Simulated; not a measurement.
# Pb (001): surface energy and levels, part 2 of 2

Aim: for Pb, cut the (001) surface, relax it and get its surface energy and levels.

DFT r2SCAN, scalar-relativistic, plane waves, PAW. Earlier steps stand in the parts before.

### 4 Relaxing the (001) slab

Contents of input.yaml:

```yaml
crystal:
  lattice:
    - [3.5139206055, 0.0, 0.0]
    - [-1.7569603027, 3.0431445112, 0.0]
    - [0.0, 0.0, 23.6954913542]
  atoms:
    - { symbol: Pb, position: [0.6666666667, 0.3333333333, 0.3165159096] }
    - { symbol: Pb, position: [0.3333333333, 0.6666666667, 0.4388386365] }
    - { symbol: Pb, position: [0.6666666667, 0.3333333333, 0.5611613635] }
    - { symbol: Pb, position: [0.3333333333, 0.6666666667, 0.6834840904] }
basis:
  ecutwfc: 500
kpoints:
  mp_grid: { grid: [12, 12, 1] }
hamiltonian:
  xc: r2scan
scf:
  occupations: { method: gaussian, width: 0.1 }
output:
  forces: true
  eigenvalues: true
relax:
  adjacent_minimum: "off"
  f_tol: 0.02
  max_steps: 60
efield:
  axis: 3
  dipole_correction: true
```

Output:

```text
Warning: RAYON_NUM_THREADS=1 ignored (pool sized by the plan → 1); use --threads N
[... 9 set-up lines as earlier in the session ...]
Crystal: 4 atoms, lattice volume = 253.385 Å³
Basis set: ecut = 500 eV, 6387 PW (Γ), exchange–correlation on 108×108×720 points (64 copies of the dense FFT grid, shifted against one another)
Bands: 34, of which v1, the nominal top of the filled ones, is band 28 counted from 1 (27 counted from 0)
[... 1 set-up line as earlier in the session ...]
k-points: 19 of 144 (time reversal used)
[... 7 set-up lines as earlier in the session ...]
SCF iter   1: F=—  HF=-47682.951221 eV  |F-HF|=—  |Δ(HF+E_count)|=         —  Δρ=4.83e-3  dr2=4.20e-2  dr2_τ=2.92e-3  ethr=1.77e-3  p=0.000 e·Å  D=7.54e-14 V/Å  ΔV_dip=-0.00 eV  dr2_dipole=1.42e-7  V_vac-E_F(+/−)=3.76/3.76 eV  ⟨swp⟩=7.9  Hψ=2958  notcnv=0
efield: sawtooth ramp at fractional position 0.9500 (placed from the atoms, in the widest stretch of the axis that holds none; the zero of the levels goes with the place), width 0.1000; the density the first Hamiltonian is built on has a dipole p = 0.000 e·Å; the dipole correction subtracts the counter field D = 7.54e-14 V/Å, which shifts the + side's vacuum level by -0.00 eV against the − side's; the planar-averaged density in the ramp window peaks in size at 3.6e-5 e/Å³
preconditioner: auto → LDOS  [metal: Δε(μ)=0.092 eV  Ē_g=16.591 eV  σ=0.100 eV  W_gap=0.44  n_scr=34 (ndim 8)  ℏωp=17.5 eV  f_vac=0.464  D(μ)=3.02/eV (n_scr^D=10)  β→1.0]
SCF iter   2: F=—  HF=-47682.959809 eV  |F-HF|=—  |Δ(HF+E_count)|=   8.59e-3  Δρ=2.78e-3  dr2=1.65e-2  dr2_τ=4.02e-4  ethr=7.49e-5  p=-0.000 e·Å  D=-7.61e-6 V/Å  ΔV_dip=0.00 eV  dr2_dipole=1.10e-7  V_vac-E_F(+/−)=3.75/3.75 eV  ⟨swp⟩=2.1  Hψ=1419  notcnv=0  defer=26
SCF iter   3: F=—  HF=-47682.954019 eV  |F-HF|=—  |Δ(HF+E_count)|=   5.79e-3  Δρ=4.07e-4  dr2=5.47e-4  dr2_τ=8.55e-6  ethr=2.95e-5  p=-0.000 e·Å  D=-6.00e-6 V/Å  ΔV_dip=0.00 eV  dr2_dipole=1.80e-8  V_vac-E_F(+/−)=3.76/3.76 eV  ⟨swp⟩=2.0  Hψ=1166  notcnv=0  defer=26
SCF iter   4: F=—  HF=-47682.954813 eV  |F-HF|=—  |Δ(HF+E_count)|=   7.94e-4  Δρ=1.15e-4  dr2=6.65e-5  dr2_τ=2.55e-6  ethr=9.77e-7  p=-0.000 e·Å  D=-7.56e-7 V/Å  ΔV_dip=0.00 eV  dr2_dipole=1.13e-10  V_vac-E_F(+/−)=3.77/3.77 eV  ⟨swp⟩=2.0  Hψ=1171  notcnv=0  defer=26
SCF iter   5: F=—  HF=-47682.954824 eV  |F-HF|=—  |Δ(HF+E_count)|=   1.15e-5  Δρ=5.87e-5  dr2=1.20e-5  dr2_τ=6.95e-7  ethr=1.19e-7  p=0.000 e·Å  D=2.51e-8 V/Å  ΔV_dip=-0.00 eV  dr2_dipole=1.11e-11  V_vac-E_F(+/−)=3.77/3.77 eV  ⟨swp⟩=2.6  Hψ=1179  notcnv=0  defer=26
SCF iter   6: F=-47682.954825 eV  HF=-47682.954824 eV  |F-HF|=4.95e-7  |Δ(HF+E_count)|=   3.98e-7  Δρ=1.06e-5  dr2=3.64e-7  dr2_τ=1.28e-8  ethr=1.79e-8  p=-0.000 e·Å  D=-7.37e-9 V/Å  ΔV_dip=0.00 eV  dr2_dipole=1.07e-11  V_vac-E_F(+/−)=3.77/3.77 eV  ⟨swp⟩=10.5  Hψ=3691  notcnv=0
SCF 1 converged in 6 iterations: F = -47682.954825 eV  dr2 = 3.64e-7
relax step   1: F+E_penalty+E_count = -47682.95482497 eV  Δ(F+E_penalty+E_count) = +0.000e0 eV  max|allowed force component| = 4.547e-1 eV/Å  Δτ_max = 0.0000 Å  (6 SCF iters, dr2 threshold 1.00e-5 eV, accepted)
Initial density: handed on by an earlier stage of this run
Initial wavefunctions: those handed on with the density
iter 1 solved again at ethr=6.96e-5 eV; its pass at ethr=3.10e-3 eV (dr2=3.90e-2 eV) is discarded
SCF iter   1: F=—  HF=-47682.452188 eV  |F-HF|=—  |Δ(HF+E_count)|=         —  Δρ=2.05e-3  dr2=3.99e-2  dr2_τ=5.11e-1  ethr=6.96e-5  p=-0.000 e·Å  D=-7.37e-9 V/Å  ΔV_dip=0.00 eV  dr2_dipole=7.26e-12  V_vac-E_F(+/−)=3.80/3.80 eV  ⟨swp⟩=1.4  Hψ=2572  notcnv=0  defer=12
efield: sawtooth ramp at fractional position 0.9500 (handed on by an earlier solve), width 0.1000; the density the first Hamiltonian is built on has a dipole p = -0.000 e·Å; the dipole correction subtracts the counter field D = -7.37e-9 V/Å, which shifts the + side's vacuum level by +0.00 eV against the − side's; the planar-averaged density in the ramp window peaks in size at 2.9e-6 e/Å³
preconditioner: auto → LDOS  [insulator: Δε(μ)=0.120 eV  Ē_g=16.536 eV  σ=0.100 eV  W_gap=0.60  n_scr=34 (ndim 8)  ℏωp=17.5 eV  f_vac=0.471  D(μ)=2.00/eV (n_scr^D=8)  ε∞_Penn≈2.1  β→1.0]
SCF iter   2: F=—  HF=-47683.036454 eV  |F-HF|=—  |Δ(HF+E_count)|=   5.84e-1  Δρ=3.40e-3  dr2=7.29e-2  dr2_τ=8.89e-4  ethr=6.96e-5  p=0.000 e·Å  D=1.13e-6 V/Å  ΔV_dip=-0.00 eV  dr2_dipole=2.08e-10  V_vac-E_F(+/−)=3.87/3.87 eV  ⟨swp⟩=3.1  Hψ=1325  notcnv=0  defer=12
SCF iter   3: F=—  HF=-47683.026867 eV  |F-HF|=—  |Δ(HF+E_count)|=   9.59e-3  Δρ=1.97e-3  dr2=2.18e-2  dr2_τ=6.30e-5  ethr=6.96e-5  p=0.000 e·Å  D=3.69e-7 V/Å  ΔV_dip=-0.00 eV  dr2_dipole=1.59e-11  V_vac-E_F(+/−)=3.89/3.89 eV  ⟨swp⟩=3.0  Hψ=1172  notcnv=0  defer=12
SCF iter   4: F=—  HF=-47683.024334 eV  |F-HF|=—  |Δ(HF+E_count)|=   2.53e-3  Δρ=5.38e-4  dr2=9.92e-4  dr2_τ=1.28e-5  ethr=3.89e-5  p=0.000 e·Å  D=6.63e-7 V/Å  ΔV_dip=-0.00 eV  dr2_dipole=9.22e-11  V_vac-E_F(+/−)=3.89/3.89 eV  ⟨swp⟩=2.9  Hψ=1170  notcnv=0  defer=12
SCF iter   5: F=—  HF=-47683.025016 eV  |F-HF|=—  |Δ(HF+E_count)|=   6.82e-4  Δρ=6.23e-4  dr2=2.61e-3  dr2_τ=8.77e-6  ethr=1.77e-6  p=-0.000 e·Å  D=-2.79e-7 V/Å  ΔV_dip=0.00 eV  dr2_dipole=1.31e-11  V_vac-E_F(+/−)=3.91/3.91 eV  ⟨swp⟩=2.9  Hψ=1233  notcnv=0  defer=26
SCF iter   6: F=—  HF=-47683.024739 eV  |F-HF|=—  |Δ(HF+E_count)|=   2.77e-4  Δρ=2.63e-4  dr2=4.71e-4  dr2_τ=1.23e-6  ethr=1.77e-6  p=0.000 e·Å  D=8.79e-8 V/Å  ΔV_dip=-0.00 eV  dr2_dipole=1.18e-12  V_vac-E_F(+/−)=3.91/3.91 eV  ⟨swp⟩=2.9  Hψ=1179  notcnv=0  defer=26
SCF iter   7: F=—  HF=-47683.024683 eV  |F-HF|=—  |Δ(HF+E_count)|=   5.57e-5  Δρ=4.26e-5  dr2=2.02e-5  dr2_τ=8.91e-8  ethr=8.42e-7  p=-0.000 e·Å  D=-6.41e-8 V/Å  ΔV_dip=0.00 eV  dr2_dipole=1.68e-12  V_vac-E_F(+/−)=3.91/3.91 eV  ⟨swp⟩=2.0  Hψ=1151  notcnv=0  defer=26
SCF iter   8: F=—  HF=-47683.024682 eV  |F-HF|=—  |Δ(HF+E_count)|=   4.24e-7  Δρ=4.66e-5  dr2=1.43e-5  dr2_τ=4.09e-8  ethr=2.31e-8  p=-0.000 e·Å  D=-1.17e-8 V/Å  ΔV_dip=0.00 eV  dr2_dipole=2.65e-15  V_vac-E_F(+/−)=3.91/3.91 eV  ⟨swp⟩=10.7  Hψ=2948  notcnv=0
SCF iter   9: F=-47683.024681 eV  HF=-47683.024681 eV  |F-HF|=7.72e-8  |Δ(HF+E_count)|=   1.42e-6  Δρ=5.20e-6  dr2=1.56e-7  dr2_τ=5.29e-10  ethr=2.31e-8  p=-0.000 e·Å  D=-7.48e-9 V/Å  ΔV_dip=0.00 eV  dr2_dipole=6.98e-15  V_vac-E_F(+/−)=3.91/3.91 eV  ⟨swp⟩=7.2  Hψ=2935  notcnv=0
SCF 2 converged in 9 iterations: F = -47683.024681 eV  dr2 = 1.56e-7
relax step   2: F+E_penalty+E_count = -47683.02468092 eV  Δ(F+E_penalty+E_count) = -6.986e-2 eV  max|allowed force component| = 1.557e-1 eV/Å  Δτ_max = 0.0804 Å  (9 SCF iters, dr2 threshold 1.29e-5 eV, accepted)
SCF iter   1: F=—  HF=-47682.654715 eV  |F-HF|=—  |Δ(HF+E_count)|=         —  Δρ=1.60e-3  dr2=3.61e-2  dr2_τ=3.62e-1  ethr=5.17e-4  p=-0.000 e·Å  D=-7.48e-9 V/Å  ΔV_dip=0.00 eV  dr2_dipole=1.53e-12  V_vac-E_F(+/−)=3.87/3.87 eV  ⟨swp⟩=5.7  Hψ=2144  notcnv=0  defer=20
efield: sawtooth ramp at fractional position 0.9500 (handed on by an earlier solve), width 0.1000; the density the first Hamiltonian is built on has a dipole p = -0.000 e·Å; the dipole correction subtracts the counter field D = -7.48e-9 V/Å, which shifts the + side's vacuum level by +0.00 eV against the − side's; the planar-averaged density in the ramp window peaks in size at 1.9e-6 e/Å³
preconditioner: auto → LDOS  [insulator: Δε(μ)=0.150 eV  Ē_g=16.547 eV  σ=0.100 eV  W_gap=0.69  n_scr=34 (ndim 8)  ℏωp=17.5 eV  f_vac=0.467  D(μ)=1.70/eV (n_scr^D=8)  ε∞_Penn≈2.1  β→1.0]
SCF iter   2: F=—  HF=-47683.041957 eV  |F-HF|=—  |Δ(HF+E_count)|=   3.87e-1  Δρ=2.54e-3  dr2=6.01e-2  dr2_τ=4.74e-4  ethr=6.45e-5  p=0.000 e·Å  D=6.18e-7 V/Å  ΔV_dip=-0.00 eV  dr2_dipole=1.26e-10  V_vac-E_F(+/−)=3.96/3.96 eV  ⟨swp⟩=2.2  Hψ=1422  notcnv=0  defer=26
SCF iter   3: F=—  HF=-47683.036302 eV  |F-HF|=—  |Δ(HF+E_count)|=   5.66e-3  Δρ=1.56e-3  dr2=1.78e-2  dr2_τ=3.21e-5  ethr=6.45e-5  p=0.000 e·Å  D=2.36e-7 V/Å  ΔV_dip=-0.00 eV  dr2_dipole=3.11e-11  V_vac-E_F(+/−)=3.94/3.94 eV  ⟨swp⟩=1.5  Hψ=635  notcnv=0  defer=26
SCF iter   4: F=—  HF=-47683.034266 eV  |F-HF|=—  |Δ(HF+E_count)|=   2.04e-3  Δρ=9.81e-4  dr2=4.51e-3  dr2_τ=3.03e-5  ethr=3.17e-5  p=0.000 e·Å  D=3.49e-7 V/Å  ΔV_dip=-0.00 eV  dr2_dipole=4.17e-11  V_vac-E_F(+/−)=3.93/3.93 eV  ⟨swp⟩=1.4  Hψ=693  notcnv=0  defer=26
SCF iter   5: F=—  HF=-47683.035156 eV  |F-HF|=—  |Δ(HF+E_count)|=   8.90e-4  Δρ=7.48e-4  dr2=7.66e-3  dr2_τ=1.32e-5  ethr=8.05e-6  p=-0.000 e·Å  D=-9.91e-8 V/Å  ΔV_dip=0.00 eV  dr2_dipole=1.94e-11  V_vac-E_F(+/−)=3.91/3.91 eV  ⟨swp⟩=2.1  Hψ=1154  notcnv=0  defer=26
SCF iter   6: F=—  HF=-47683.036140 eV  |F-HF|=—  |Δ(HF+E_count)|=   9.84e-4  Δρ=1.29e-3  dr2=1.48e-2  dr2_τ=1.87e-5  ethr=8.05e-6  p=0.000 e·Å  D=2.10e-8 V/Å  ΔV_dip=-0.00 eV  dr2_dipole=3.75e-12  V_vac-E_F(+/−)=3.91/3.91 eV  ⟨swp⟩=2.7  Hψ=1163  notcnv=0  defer=26
SCF iter   7: F=—  HF=-47683.034476 eV  |F-HF|=—  |Δ(HF+E_count)|=   1.66e-3  Δρ=2.64e-4  dr2=4.79e-4  dr2_τ=1.14e-6  ethr=8.05e-6  p=-0.000 e·Å  D=-1.35e-7 V/Å  ΔV_dip=0.00 eV  dr2_dipole=4.21e-12  V_vac-E_F(+/−)=3.92/3.92 eV  ⟨swp⟩=2.0  Hψ=1151  notcnv=0  defer=26
SCF iter   8: F=—  HF=-47683.034447 eV  |F-HF|=—  |Δ(HF+E_count)|=   2.89e-5  Δρ=2.05e-4  dr2=3.48e-4  dr2_τ=7.89e-7  ethr=8.55e-7  p=-0.000 e·Å  D=-2.57e-8 V/Å  ΔV_dip=0.00 eV  dr2_dipole=1.03e-12  V_vac-E_F(+/−)=3.92/3.92 eV  ⟨swp⟩=2.0  Hψ=1177  notcnv=0  defer=26
SCF iter   9: F=—  HF=-47683.034433 eV  |F-HF|=—  |Δ(HF+E_count)|=   1.35e-5  Δρ=9.84e-5  dr2=6.88e-5  dr2_τ=2.47e-7  ethr=6.21e-7  p=-0.000 e·Å  D=-6.79e-9 V/Å  ΔV_dip=0.00 eV  dr2_dipole=2.38e-15  V_vac-E_F(+/−)=3.92/3.92 eV  ⟨swp⟩=1.9  Hψ=673  notcnv=0  defer=26
SCF iter  10: F=—  HF=-47683.034429 eV  |F-HF|=—  |Δ(HF+E_count)|=   4.62e-6  Δρ=2.21e-5  dr2=4.53e-6  dr2_τ=2.68e-8  ethr=1.23e-7  p=-0.000 e·Å  D=-2.60e-8 V/Å  ΔV_dip=0.00 eV  dr2_dipole=1.50e-12  V_vac-E_F(+/−)=3.92/3.92 eV  ⟨swp⟩=2.9  Hψ=1161  notcnv=0  defer=26
SCF iter  11: F=-47683.034428 eV  HF=-47683.034428 eV  |F-HF|=6.28e-8  |Δ(HF+E_count)|=   2.72e-7  Δρ=2.85e-6  dr2=9.61e-8  dr2_τ=2.80e-10  ethr=2.71e-9  p=0.000 e·Å  D=2.82e-8 V/Å  ΔV_dip=-0.00 eV  dr2_dipole=9.49e-13  V_vac-E_F(+/−)=3.92/3.92 eV  ⟨swp⟩=8.5  Hψ=3144  notcnv=0
SCF 3 converged in 11 iterations: F = -47683.034428 eV  dr2 = 9.61e-8
relax step   3: F+E_penalty+E_count = -47683.03442836 eV  Δ(F+E_penalty+E_count) = -9.747e-3 eV  max|allowed force component| = 1.505e-2 eV/Å  Δτ_max = 0.0766 Å  (11 SCF iters, dr2 threshold 1.52e-6 eV, accepted)
iter 1 solved again at ethr=1.71e-10 eV; its pass at ethr=3.10e-3 eV (dr2=9.56e-8 eV) is discarded
SCF iter   1: F=—  HF=-47683.034428 eV  |F-HF|=—  |Δ(HF+E_count)|=         —  Δρ=2.84e-6  dr2=9.53e-8  dr2_τ=2.81e-10  ethr=1.71e-10  p=0.000 e·Å  D=2.82e-8 V/Å  ΔV_dip=-0.00 eV  dr2_dipole=9.54e-13  V_vac-E_F(+/−)=3.92/3.92 eV  ⟨swp⟩=1.0  Hψ=1748  notcnv=0
efield: sawtooth ramp at fractional position 0.9500 (handed on by an earlier solve), width 0.1000; the density the first Hamiltonian is built on has a dipole p = 0.000 e·Å; the dipole correction subtracts the counter field D = 2.82e-8 V/Å, which shifts the + side's vacuum level by -0.00 eV against the − side's; the planar-averaged density in the ramp window peaks in size at 2.2e-6 e/Å³
preconditioner: auto → LDOS  [insulator: Δε(μ)=0.157 eV  Ē_g=16.523 eV  σ=0.100 eV  W_gap=0.71  n_scr=34 (ndim 8)  ℏωp=17.5 eV  f_vac=0.467  D(μ)=1.69/eV (n_scr^D=8)  ε∞_Penn≈2.1  β→1.0]
SCF iter   2: F=-47683.034428 eV  HF=-47683.034428 eV  |F-HF|=2.81e-8  |Δ(HF+E_count)|=   1.04e-8  Δρ=2.20e-6  dr2=3.67e-8  dr2_τ=9.17e-10  ethr=1.70e-10  p=-0.000 e·Å  D=-1.28e-8 V/Å  ΔV_dip=0.00 eV  dr2_dipole=1.74e-13  V_vac-E_F(+/−)=3.92/3.92 eV  ⟨swp⟩=5.7  Hψ=2557  notcnv=0
SCF 4 converged in 2 iterations: F = -47683.034428 eV  dr2 = 3.67e-8
relax step   4: F+E_penalty+E_count = -47683.03442841 eV  Δ(F+E_penalty+E_count) = -4.523e-8 eV  max|allowed force component| = 1.501e-2 eV/Å  Δτ_max = 0.0000 Å  (2 SCF iters, accepted)
iter 1 solved again at ethr=6.57e-11 eV; its pass at ethr=3.10e-3 eV (dr2=3.68e-8 eV) is discarded
SCF iter   1: F=—  HF=-47683.034428 eV  |F-HF|=—  |Δ(HF+E_count)|=         —  Δρ=2.20e-6  dr2=3.67e-8  dr2_τ=9.17e-10  ethr=6.57e-11  p=-0.000 e·Å  D=-1.28e-8 V/Å  ΔV_dip=0.00 eV  dr2_dipole=1.76e-13  V_vac-E_F(+/−)=3.92/3.92 eV  ⟨swp⟩=1.0  Hψ=2641  notcnv=0
efield: sawtooth ramp at fractional position 0.9500 (kept from the solve that this one continues, or follows in the run), width 0.1000; the density the first Hamiltonian is built on has a dipole p = -0.000 e·Å; the dipole correction subtracts the counter field D = -1.28e-8 V/Å, which shifts the + side's vacuum level by +0.00 eV against the − side's; the planar-averaged density in the ramp window peaks in size at 2.2e-6 e/Å³
SCF iter   2: F=-47683.034428 eV  HF=-47683.034428 eV  |F-HF|=4.50e-8  |Δ(HF+E_count)|=   4.54e-9  Δρ=2.13e-6  dr2=4.96e-8  dr2_τ=8.81e-10  ethr=6.55e-11  p=0.000 e·Å  D=1.42e-8 V/Å  ΔV_dip=-0.00 eV  dr2_dipole=9.19e-14  V_vac-E_F(+/−)=3.92/3.92 eV  ⟨swp⟩=5.6  Hψ=2611  notcnv=0
SCF 5 converged in 2 iterations: F = -47683.034428 eV  dr2 = 4.96e-8
SCF converged after 2 iterations
Free energy (F): -47683.034428 eV
Harris-Foulkes:  -47683.034428 eV  (|F-HF|=4.50e-8)
Internal energy: -47683.025994 eV  (E = F + TS)
E sigma→0 (E₀):  -47683.030211 eV
Entropy (-TS):   -0.008435 eV (-2.109 meV/atom)
Fermi energy:    3.157441 eV
Dipole field:    D = -0.000000 V/Å  (p = -0.000000 e·Å, saw-weighted, corrected)
Work function:   Φ+ = 3.9155 eV   Φ− = 3.9155 eV
Levels:          The Fermi level and band energies are counted from a zero that moves with the ramp; work functions are not
--- Per-component energies (eV) ---
  E_band       = -609.667984
  E_kinetic    = 1152.203969
  E_local      = -32413.363062  (includes V_loc(G=0)·N_el)
  E_nonlocal   = 1401.295332
  E_hartree    = 15580.275787
  E_xc         = -830.570038
  E_vxc        = -578.549727  (∫ρ·V_xc dr)
  E_paw        = -41735.656491  (= ΣΔE_a)
  E_vpaw       = -1375.155103  (= ΣTr[D̂ρ^β])
  E_aug_tail   = 0.000077  (compensation charges beyond the density's cutoff)
  E_vtau       = 43.373961  (kinetic-family band-sum trace: ∫τ·v_τ [+ j·A + Jᵃ·Aᵃ] dr)
  E_efield     = 0.000000  (sawtooth field / dipole correction)
  E_vefield    = 0.000000  (∫n·V_field dr)
  E_ewald      = 9158.926422
  E_core_change = 3.862010  (= ΣΔE_core)
  E_smearing   = -0.008435  (= −TS)
  E_closure    = 0.000000  (closes the sum)
  Σ components = -47683.034428   (vs F -47683.034428, Δ=0.00e0)
--- Forces (eV/Å), atoms counted from 1 ---
  atom   1  Pb     0.00000000    -0.00000000    -0.01504363
  atom   2  Pb     0.00000000    -0.00000000     0.00990089
  atom   3  Pb     0.00000000     0.00000000    -0.00990058
  atom   4  Pb    -0.00000000     0.00000000     0.01504316
  max |Σ_I F_I| component: 1.56e-7 eV/Å
--- Band table (eV; the first three rows and the last of 19) ---
  k-point 0: bands = ["-14.5736", "-14.5670", "-14.5510", "-14.5510", "-14.5440", "-14.5440", "-14.5167", "-14.5166", "-14.5166", "-14.5121", "-14.5120", "-14.5120", "-14.4072", "-14.4072", "-14.3835", "-14.3835", "-14.2842", "-14.2842", "-14.2756", "-14.2756", "-8.7370", "-8.3842", "-6.6314", "-5.8262", "-0.2519", "1.4785", "4.5172", "6.3762", "7.0256", "8.1747", "8.4814", "9.1820", "9.1820", "9.4810"]
  k-point 1: bands = ["-14.5755", "-14.5712", "-14.5506", "-14.5418", "-14.5359", "-14.5280", "-14.5168", "-14.5117", "-14.5045", "-14.5033", "-14.4992", "-14.4972", "-14.4132", "-14.4081", "-14.3900", "-14.3849", "-14.2924", "-14.2855", "-14.2838", "-14.2743", "-8.6131", "-8.2602", "-6.5194", "-5.7237", "-0.1163", "1.5966", "4.5844", "6.4535", "7.1234", "7.7753", "8.1696", "8.2895", "8.6194", "8.6955"]
  k-point 2: bands = ["-14.5949", "-14.5926", "-14.5460", "-14.5436", "-14.5064", "-14.5045", "-14.4984", "-14.4886", "-14.4802", "-14.4771", "-14.4631", "-14.4586", "-14.4232", "-14.4019", "-14.3995", "-14.3824", "-14.3103", "-14.3070", "-14.2829", "-14.2712", "-8.2419", "-7.8896", "-6.1865", "-5.4206", "0.2808", "1.9277", "4.5967", "5.5071", "6.1723", "6.5621", "7.4370", "7.4714", "7.7899", "7.7956"]
  k-point 18: bands = ["-14.5939", "-14.5528", "-14.5490", "-14.5490", "-14.5191", "-14.5191", "-14.4345", "-14.4323", "-14.4323", "-14.4251", "-14.3927", "-14.3927", "-14.3726", "-14.3703", "-14.3402", "-14.3061", "-14.2877", "-14.2877", "-14.2738", "-14.2738", "-4.2300", "-4.2300", "-4.0849", "-4.0849", "0.7042", "1.1326", "1.1815", "1.1815", "1.9918", "1.9918", "2.6725", "3.4297", "5.2888", "5.2888"]
--- Relaxed structure (4 steps of the walk, 4 accepted, 0 SCFs on fresh bases) ---
  F+E_penalty+E_count = -47683.03442841 eV   max|allowed force component| = 1.501e-2 eV/Å
  atoms:
    - { symbol: Pb, position: [0.6666666666666667, 0.3333333333333333, 0.31745856956550905] }
    - { symbol: Pb, position: [0.3333333333333332, 0.6666666666666667, 0.4322124369919813] }
    - { symbol: Pb, position: [0.6666666666666667, 0.3333333333333333, 0.5677875587166022] }
    - { symbol: Pb, position: [0.3333333333333332, 0.6666666666666667, 0.6825414347259072] }
```

Wall time 4.7 min (1 thread of an x86-64 CPU, shared host); peak memory 1 GiB.

The steps of the relaxation:

```csv
step,energy from step 1 (eV/cell),largest force component (eV/Å)
1,0.0000,0.4547
2,-0.0699,0.1557
3,-0.0796,0.0151
4,-0.0796,0.0150
```

Step 1 is the start.

From the log: work function 3.92 eV.

Plane-averaged electrostatic potential energy of an electron across the slab, counted from the Fermi level:

(z (Å), V (eV)): (1.58, 3.92), (2.11, 3.92), (2.37, 3.92), (2.90, 3.91), (3.16, 3.91), (3.69, 3.91), (4.21, 3.90), (4.48, 3.89), (5.00, 3.82), (5.27, 3.74), (5.79, 3.25), (6.32, 1.45), (6.58, -1.21), (7.11, -9.92), (7.37, -11.34), (7.90, -10.38), (8.16, -7.13), (8.69, 0.39), (9.21, -0.56), (9.48, -4.82), (10.00, -11.21), (10.27, -11.61), (10.79, -8.39), (11.32, 0.36), (11.58, 1.81), (12.11, 1.81), (12.37, 0.36), (12.90, -8.39), (13.43, -11.61), (13.69, -11.21), (14.22, -4.82), (14.48, -0.56), (15.01, 0.39), (15.53, -7.13), (15.80, -10.38), (16.32, -11.34), (16.59, -9.92), (17.11, -1.21), (17.38, 1.45), (17.90, 3.25), (18.43, 3.74), (18.69, 3.82), (19.22, 3.89), (19.48, 3.90), (20.01, 3.91), (20.54, 3.91), (20.80, 3.91), (21.33, 3.92), (21.59, 3.92), (22.12, 3.92)

### 5 What the (001) slab gives

γ = (E_slab − N E_bulk) / (2A); here N = 4 and A = 10.69 Å².

|  | as cut | relaxed |
| --- | --- | --- |
| surface energy, mean of both faces | 0.32 J/m² | 0.26 J/m² |
| work function | 3.77 eV | 3.92 eV |
| dipole along +c (e·Å/cell) | 0.000 | 0.000 |

Spacings of the planes, from the bottom up:

```csv
plane,atoms,"spacing to the next, as cut (Å)",relaxed (Å),change (%),rumpling (Å)
1,Pb,2.898,2.719,-6.2,0.000
2,Pb,2.898,3.213,+10.8,0.000
3,Pb,2.898,2.719,-6.2,0.000
4,Pb,,,,0.000
```

### 6 What came out

This closing draws on all 2 parts.

| quantity | value |
| --- | --- |
| surface energy, (001), cut with Pb on top | 0.26 J/m² |
| work function, (001), cut with Pb on top | 3.92 eV |

In words: On (001) the top spacing contracts by 6.2 %, and relaxation gains 0.062 J/m² a face. Another spacing, gap 2 from the bottom, changes more, by +10.8 %. Inner planes relax by over 3 % too, so the slab is too thin to hold a bulk-like region. The runs treat Pb without spin-orbit coupling.
